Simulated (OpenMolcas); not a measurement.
# Ag³⁺ among point charges: CASSCF and CASPT2 levels and susceptibility

How does a field of 6 point charges split the states of Ag³⁺, and what χT follows?

Method: state-averaged CASSCF and CASPT2, spin-orbit coupling by RASSI with atomic mean-field integrals. Code: OpenMolcas 26.06.

## Step 1: The atom as given

| Item | Value |
| --- | --- |
| Species | Ag³⁺ (silver, Z = 47, 44 electrons) |
| Basis | ANO-RCC-VDZP [6s5p3d1f], 43 functions |
| Scalar Hamiltonian | DKH2, point nucleus |
| Inactive shells | 1s 2s 2p 3s 3p 3d 4s 4p |
| Active space | 8 electrons in 5 orbitals (4d) |
| Some configurations of this space | 4d8 |
| Orbitals | optimised for each spin and parity, averaged over all roots |

Outer shells as boxes (Hund's rule):

4d8
```
4d [↑↓][↑↓][↑↓][↑ ][↑ ]
```

The ion sits among 6 point charges of -1.36 e arranged as a tetragonal octahedron (D4h), 1.93 Å from the ion, with the axial distance 2.316 Å.

The work runs as a chain of OpenMolcas steps in one folder; each step below is one input file. Labels, J, g values, rates, χT and fits are worked out afterwards by a script from the matrices that RASSI stores. The input lists half of the charges; inversion (Group=XYZ) makes the rest.

## Step 2: GATEWAY and SEWARD: basis and integrals

The input, a.inp:

```
&GATEWAY
Coord
1

Ag 0.0 0.0 0.0
Basis=ANO-RCC-VDZP
Group=XYZ
NoMove
AngMom=0.0 0.0 0.0
AMFI
XField
3 Angstrom 0
1.930000 0.000000 0.000000 -1.360000
0.000000 1.930000 0.000000 -1.360000
0.000000 0.000000 2.316000 -1.360000
&SEWARD
```

Command:

```console
> OMP_NUM_THREADS=1 MOLCAS_MEM=1689 MOLCAS_PROJECT=a pymolcas a.inp > a.log
```

Output:

```text
Basis set label: AG.ANO-RCC...6S5P3D1F.

      Electronic valence basis set:
      ------------------
      Associated Effective Charge  47.000000 au
      Associated Actual Charge     47.000000 au
      Nuclear Model: Point charge

      Shell  nPrim  nBasis  Cartesian Spherical Contaminant
         s      21       6        X
         p      18       5        X
         d      13       3                 X
         f       6       1                 X
                  Relativistic Douglas-Kroll-Hess integrals:
                    - DKH order of Hamiltonian: 2
                    - DKH order of Properties : 0
                  Atomic mean-field integrals
```

## Step 3: Reference wave functions, triplets of even parity, 10 roots

The input, a.inp:

```
&RASSCF
FileOrb=start.orb
Symmetry=1
Spin=3
nActEl=8 0 0
Inactive=9 9
Ras2=5 0
CIRoot=10 10 1
SDav=10
CIMx=300
Iter=120 100
PrWF=0.3
OrbListing=Nothing
MaxOrb=0
>>> COPY $Project.JobIph JOB001
```

start.orb holds the contracted functions of the basis, ordered by shell, or the orbitals of the step before.

Output (excerpt; [...] marks lines left out):

```text
[...]
      Number of active orbitals                  5
[...]
      Spin quantum number                      1.0
[...]
      Active orbitals                            5   0
[...]
      Number of CSFs                            10
      Number of root(s) required                10
[...]
      Convergence after  9 iterations
[...]
      Natural orbitals and occupation numbers for root  1
      sym 1:   2.000000   2.000000   1.000000   2.000000   1.000000
      Natural orbitals and occupation numbers for root  2
      sym 1:   1.902610   1.097390   2.000000   1.902610   1.097390
      Natural orbitals and occupation numbers for root  3
      sym 1:   1.097390   1.902610   1.902610   2.000000   1.097390
::    RASSCF root number  1 Total energy:  -5316.02907815
::    RASSCF root number  2 Total energy:  -5316.01435011
::    RASSCF root number  3 Total energy:  -5316.01435011
[...]
::    RASSCF root number  7 Total energy:  -5315.99234734
::    RASSCF root number  8 Total energy:  -5315.94236598
::    RASSCF root number  9 Total energy:  -5315.92484440
::    RASSCF root number 10 Total energy:  -5315.92484440
```

## Step 4: Reference wave functions, singlets of even parity, 15 roots

The input, a.inp:

```
&RASSCF
FileOrb=start.orb
Symmetry=1
Spin=1
nActEl=8 0 0
Inactive=9 9
Ras2=5 0
CIRoot=15 15 1
SDav=15
CIMx=300
Iter=120 100
PrWF=0.3
OrbListing=Nothing
MaxOrb=0
>>> COPY $Project.JobIph JOB002
```

Command:

```console
> OMP_NUM_THREADS=1 MOLCAS_MEM=1689 MOLCAS_PROJECT=a pymolcas a.inp > a.log
```

Output (excerpt; [...] marks lines left out):

```text
[...]
      Number of active orbitals                  5
[...]
      Spin quantum number                      0.0
[...]
      Active orbitals                            5   0
[...]
      Number of CSFs                            15
      Number of root(s) required                15
[...]
      Convergence after  7 iterations
[...]
      Natural orbitals and occupation numbers for root  1
      sym 1:   1.932225   1.975651   1.755357   1.932225   0.404541
      Natural orbitals and occupation numbers for root  2
      sym 1:   1.926897   2.000000   1.073103   1.926897   1.073103
      Natural orbitals and occupation numbers for root  3
      sym 1:   2.000000   1.818830   1.181170   1.181170   1.818830
::    RASSCF root number  1 Total energy:  -5315.96980246
::    RASSCF root number  2 Total energy:  -5315.95871921
::    RASSCF root number  3 Total energy:  -5315.94774391
[...]
::    RASSCF root number 12 Total energy:  -5315.89746970
::    RASSCF root number 13 Total energy:  -5315.89589240
::    RASSCF root number 14 Total energy:  -5315.89332519
::    RASSCF root number 15 Total energy:  -5315.76846299
```

## Step 5: RASSI: spin-orbit coupling between the states

The input, a.inp:

```
&RASSI
NrOfJobIphs=2 10 15
1 2 3 4 5 6 7 8 9 10
1 2 3 4 5 6 7 8 9 10 11 12 13 14 15
IphNames
JOB001
JOB002
EJob
SpinOrbit
DIPRint=1.0
SOCoupling=1000.0
Subsets=2
Property=9
'ANGMOM' 1 'ANGMOM' 2 'ANGMOM' 3 'MLTPL  1' 1 'MLTPL  1' 2 'MLTPL  1' 3
'AMFI' 1 'AMFI' 2 'AMFI' 3
SOProperty=3
'ANGMOM' 1 'ANGMOM' 2 'ANGMOM' 3
```

Command:

```console
> OMP_NUM_THREADS=1 MOLCAS_MEM=1689 MOLCAS_PROJECT=a pymolcas a.inp > a.log
```

Output:

```text
SPIN-FREE ENERGIES:
  (Shifted by EMIN (a.u.) =      -5316.0290781509)

 SF State       Relative EMIN(au)   Rel lowest level(eV)    D:o, cm**(-1)      L_eff

     1             0.0000000000        0.0000000000              0.0000         3.0
     2             0.0147280391        0.4007703612           3232.4310         3.0
     3             0.0147280391        0.4007703612           3232.4310         3.0
     4             0.0251233765        0.6836419008           5513.9438         3.0
     5             0.0296145644        0.8058533505           6499.6456         2.7
     6             0.0367308096        0.9994962458           8061.4809         3.0
     7             0.0367308096        0.9994962458           8061.4809         3.0
    11             0.0592756909        1.6129737201          13009.5104         2.7
    12             0.0703589434        1.9145643852          15442.0032         2.5
    13             0.0813342397        2.2132174115          17850.8023         2.3
    14             0.0813342397        2.2132174115          17850.8023         2.3
     8             0.0867121677        2.3595582885          19031.1210         1.5
    15             0.0895080199        2.4356373020          19644.7397         4.0
    16             0.0916183063        2.4930611189          20107.8940         2.2
    17             0.1012229450        2.7544166536          22215.8685         3.5
     9             0.1042337549        2.8363449657          22876.6649         1.1
    10             0.1042337549        2.8363449657          22876.6649         1.1
    18             0.1191802497        3.2430598075          26157.0414         3.8
    19             0.1191802497        3.2430598075          26157.0414         3.8
    20             0.1303239660        3.5462957753          28602.8044         4.0
    21             0.1316084482        3.5812483174          28884.7157         4.0
    22             0.1316084482        3.5812483174          28884.7157         4.0
    23             0.1331857501        3.6241688893          29230.8934         3.7
    24             0.1357529563        3.6940261288          29794.3300         3.9
    25             0.2606151575        7.0916997133          57198.4156         0.2
     Dipole printing threshold changed to   1.00000000E+00
Eigenvalues of complex Hamiltonian:
   -----------------------------------
  (Shifted by EMIN (a.u.) =      -5316.0290781509)

 SO State       Relative EMIN(au)   Rel lowest level(eV)    D:o, cm**(-1)     J-value

     1            -0.0073475647        0.0000000000              0.0000         3.3
     2            -0.0073238536        0.0006452114              5.2040         2.9
     3            -0.0073238536        0.0006452114              5.2040         2.9
     4             0.0025439166        0.2691609173           2170.9292         2.2
     5             0.0040118301        0.3091048784           2493.0990         1.8
     6             0.0126337098        0.5437181794           4385.3829         3.3
     7             0.0128201365        0.5487911075           4426.2988         3.1
     8             0.0128201365        0.5487911074           4426.2988         3.1
     9             0.0182896440        0.6976239879           5626.7169         3.4
    10             0.0217486770        0.7917490721           6385.8869         2.5
    11             0.0217486770        0.7917490721           6385.8869         2.5
    12             0.0224236607        0.8101163125           6534.0287         2.4
    13             0.0234433478        0.8378634123           6757.8242         1.8
    14             0.0296224515        1.0060053918           8113.9807         2.5
    15             0.0296224515        1.0060053918           8113.9807         2.5
    16             0.0373371928        1.2159341965           9807.1707         2.9
    17             0.0376976742        1.2257433940           9886.2872         2.1
    18             0.0409260598        1.3135922419          10594.8359         2.0
    19             0.0428760878        1.3666552066          11022.8176         1.5
    20             0.0435957420        1.3862379953          11180.7635         1.8
    21             0.0435957420        1.3862379953          11180.7635         1.8
    22             0.0669198923        2.0209204570          16299.8227         1.9
    23             0.0729565915        2.1851874111          17624.7251         1.5
    24             0.0730167557        2.1868245639          17637.9296         2.0
    25             0.0730167557        2.1868245634          17637.9296         2.0
    26             0.0829432334        2.4569377826          19816.5396         1.2
    27             0.0861511201        2.5442288262          20520.5894         2.0
    28             0.0905438776        2.6637618457          21484.6882         1.6
    29             0.0956087803        2.8015848717          22596.3059         1.8
    30             0.0956087803        2.8015848707          22596.3059         1.8
    31             0.1019928803        2.9753050804          23997.4539         1.4
    32             0.1027357968        2.9955208706          24160.5052         1.4
    33             0.1066046531        3.1007978115          25009.6210         1.4
    34             0.1066046531        3.1007978120          25009.6210         1.4
    35             0.1087848411        3.1601237501          25488.1170         1.0
    36             0.1103060778        3.2015187109          25821.9898         1.2
    37             0.1104079343        3.2042903651          25844.3447         1.4
    38             0.1211085124        3.4954679313          28192.8502         2.7
    39             0.1211085125        3.4954679324          28192.8502         2.7
    40             0.1311996782        3.7700625404          30407.6051         3.9
    41             0.1324637948        3.8044609057          30685.0466         3.8
Weights of the five most important spin-orbit-free states for each spin-orbit state.

 SO State  Total energy (au)           Spin-free states, spin, and weights
 -------------------------------------------------------------------------------------------------------
    1        -0.007348       1 1.0  0.7875    2 1.0  0.0904    3 1.0  0.0904    7 1.0  0.0131    6 1.0  0.0131
    2        -0.007324       1 1.0  0.7757    3 1.0  0.0785    4 1.0  0.0680    2 1.0  0.0670    5 1.0  0.0047
    3        -0.007324       1 1.0  0.7757    2 1.0  0.0785    4 1.0  0.0680    3 1.0  0.0670    5 1.0  0.0047
    4         0.002544       3 1.0  0.4536    2 1.0  0.4536    5 1.0  0.0453    7 1.0  0.0163    6 1.0  0.0163
    5         0.004012       2 1.0  0.4522    3 1.0  0.4522    7 1.0  0.0426    6 1.0  0.0426   15 0.0  0.0101
    6         0.012634       4 1.0  0.3735    2 1.0  0.1793    3 1.0  0.1793    7 1.0  0.1214    6 1.0  0.1214
    7         0.012820       2 1.0  0.3097    3 1.0  0.1946    5 1.0  0.1902    4 1.0  0.1393    6 1.0  0.0538
    8         0.012820       3 1.0  0.3097    2 1.0  0.1946    5 1.0  0.1902    4 1.0  0.1393    7 1.0  0.0538
    9         0.018290       5 1.0  0.6291    6 1.0  0.1636    7 1.0  0.1636   11 0.0  0.0354   20 0.0  0.0045
   10         0.021749       4 1.0  0.3509    1 1.0  0.1390    2 1.0  0.1232    7 1.0  0.1197    3 1.0  0.1185
   11         0.021749       4 1.0  0.3509    1 1.0  0.1390    3 1.0  0.1232    6 1.0  0.1197    2 1.0  0.1185
   12         0.022424       4 1.0  0.4057    2 1.0  0.2844    3 1.0  0.2844    7 1.0  0.0100    6 1.0  0.0100
```

These steps: 4.7 s of run time, 1 thread, shared host.

Spin-free states, with their symmetry labels:

```
state  degeneracy  E (cm-1)  free-ion L (%)
  3B1           1         0         F (100)
   3E           2      3232          F (98)
  3B2           1      5514         F (100)
  3A2           1      6500          F (83)
   3E           2      8061         F (100)
  1A1           1     13010          D (68)
  1B1           1     15442          D (82)
   1E           2     17851          D (88)
  3A2           1     19031          P (83)
  1A2           1     19645         G (100)
  1B2           1     20108          D (91)
  1A1           1     22216          G (69)
   3E           2     22877          P (98)
   1E           2     26157          G (88)
  1A1           1     28603          G (99)
   1E           2     28885          G (99)
  1B1           1     29231          G (82)
  1B2           1     29794          G (91)
  1A1           1     57198          S (98)
```

With spin-orbit coupling:

```json
{"E (cm-1)": "0.0", "Degeneracy": "1", "Label": "B2", "2S+1": "3", "g": ""}
{"E (cm-1)": "5.2", "Degeneracy": "2", "Label": "E", "2S+1": "3", "g": "0.00 0.00 5.67"}
{"E (cm-1)": "2171", "Degeneracy": "1", "Label": "A1", "2S+1": "3", "g": ""}
{"E (cm-1)": "2493", "Degeneracy": "1", "Label": "A2", "2S+1": "3", "g": ""}
{"E (cm-1)": "4385", "Degeneracy": "1", "Label": "B1", "2S+1": "3", "g": ""}
{"E (cm-1)": "4426", "Degeneracy": "2", "Label": "E", "2S+1": "3", "g": "0.00 0.00 0.61"}
{"E (cm-1)": "5627", "Degeneracy": "1", "Label": "A1", "2S+1": "3", "g": ""}
{"E (cm-1)": "6386", "Degeneracy": "2", "Label": "E", "2S+1": "3", "g": "0.00 0.00 2.83"}
{"E (cm-1)": "6534", "Degeneracy": "1", "Label": "B1", "2S+1": "3", "g": ""}
{"E (cm-1)": "6758", "Degeneracy": "1", "Label": "B2", "2S+1": "3", "g": ""}
{"E (cm-1)": "8114", "Degeneracy": "2", "Label": "E", "2S+1": "3", "g": "0.00 0.00 0.53"}
{"E (cm-1)": "9807", "Degeneracy": "1", "Label": "A2", "2S+1": "3", "g": ""}
{"E (cm-1)": "9886", "Degeneracy": "1", "Label": "A1", "2S+1": "3", "g": ""}
{"E (cm-1)": "10595", "Degeneracy": "1", "Label": "B2", "2S+1": "3", "g": ""}
{"E (cm-1)": "11023", "Degeneracy": "1", "Label": "B1", "2S+1": "3", "g": ""}
{"E (cm-1)": "11181", "Degeneracy": "2", "Label": "E", "2S+1": "3", "g": "0.00 0.00 0.70"}
{"E (cm-1)": "16300", "Degeneracy": "1", "Label": "A1", "2S+1": "1", "g": ""}
{"E (cm-1)": "17625", "Degeneracy": "1", "Label": "B1", "2S+1": "1", "g": ""}
{"E (cm-1)": "17638", "Degeneracy": "2", "Label": "E", "2S+1": "3", "g": "0.00 0.00 2.54"}
{"E (cm-1)": "19817", "Degeneracy": "1", "Label": "B2", "2S+1": "1", "g": ""}
{"E (cm-1)": "20521", "Degeneracy": "1", "Label": "A1", "2S+1": "3", "g": ""}
{"E (cm-1)": "21485", "Degeneracy": "1", "Label": "A2", "2S+1": "1", "g": ""}
{"E (cm-1)": "22596", "Degeneracy": "2", "Label": "E", "2S+1": "3", "g": "0.00 0.00 2.30"}
{"E (cm-1)": "23997", "Degeneracy": "1", "Label": "A1", "2S+1": "1", "g": ""}
```

Principal g values are given for doublets only; a zero marks a field direction without first-order Zeeman splitting.

Powder χT (cm³ K/mol): 1.26 at 2 K, 2.05 at 5 K, 2.25 at 10 K, 2.30 at 20 K, 2.32 at 50 K, 2.35 at 100 K, 2.37 at 150 K, 2.40 at 200 K, 2.42 at 250 K, 2.45 at 300 K.

Orbitals of the lowest block (energies include the constant potential of the surroundings):

```
shell     space  energy (hartree)  mean occupation  ⟨r²⟩ (bohr²)
   1s  inactive         -941.3110            2.000       0.00127
   2s  inactive         -141.2089            2.000        0.0213
   2p  inactive         -126.4335            6.000        0.0169
   3s  inactive          -26.7183            2.000         0.154
   3p  inactive          -21.7267            6.000         0.155
   3d  inactive          -13.8311           10.000         0.142
   4s  inactive           -3.6095            2.000         0.948
   4p  inactive           -2.0579            6.000          1.12
   4d      RAS2                              8.000          1.94
```

(Part 1 of 2 ends here.)

Run times: of two timed runs behind this, the shorter needed 1.5 s of wall time and the longer 4.7 s, on one thread (processor not recorded).
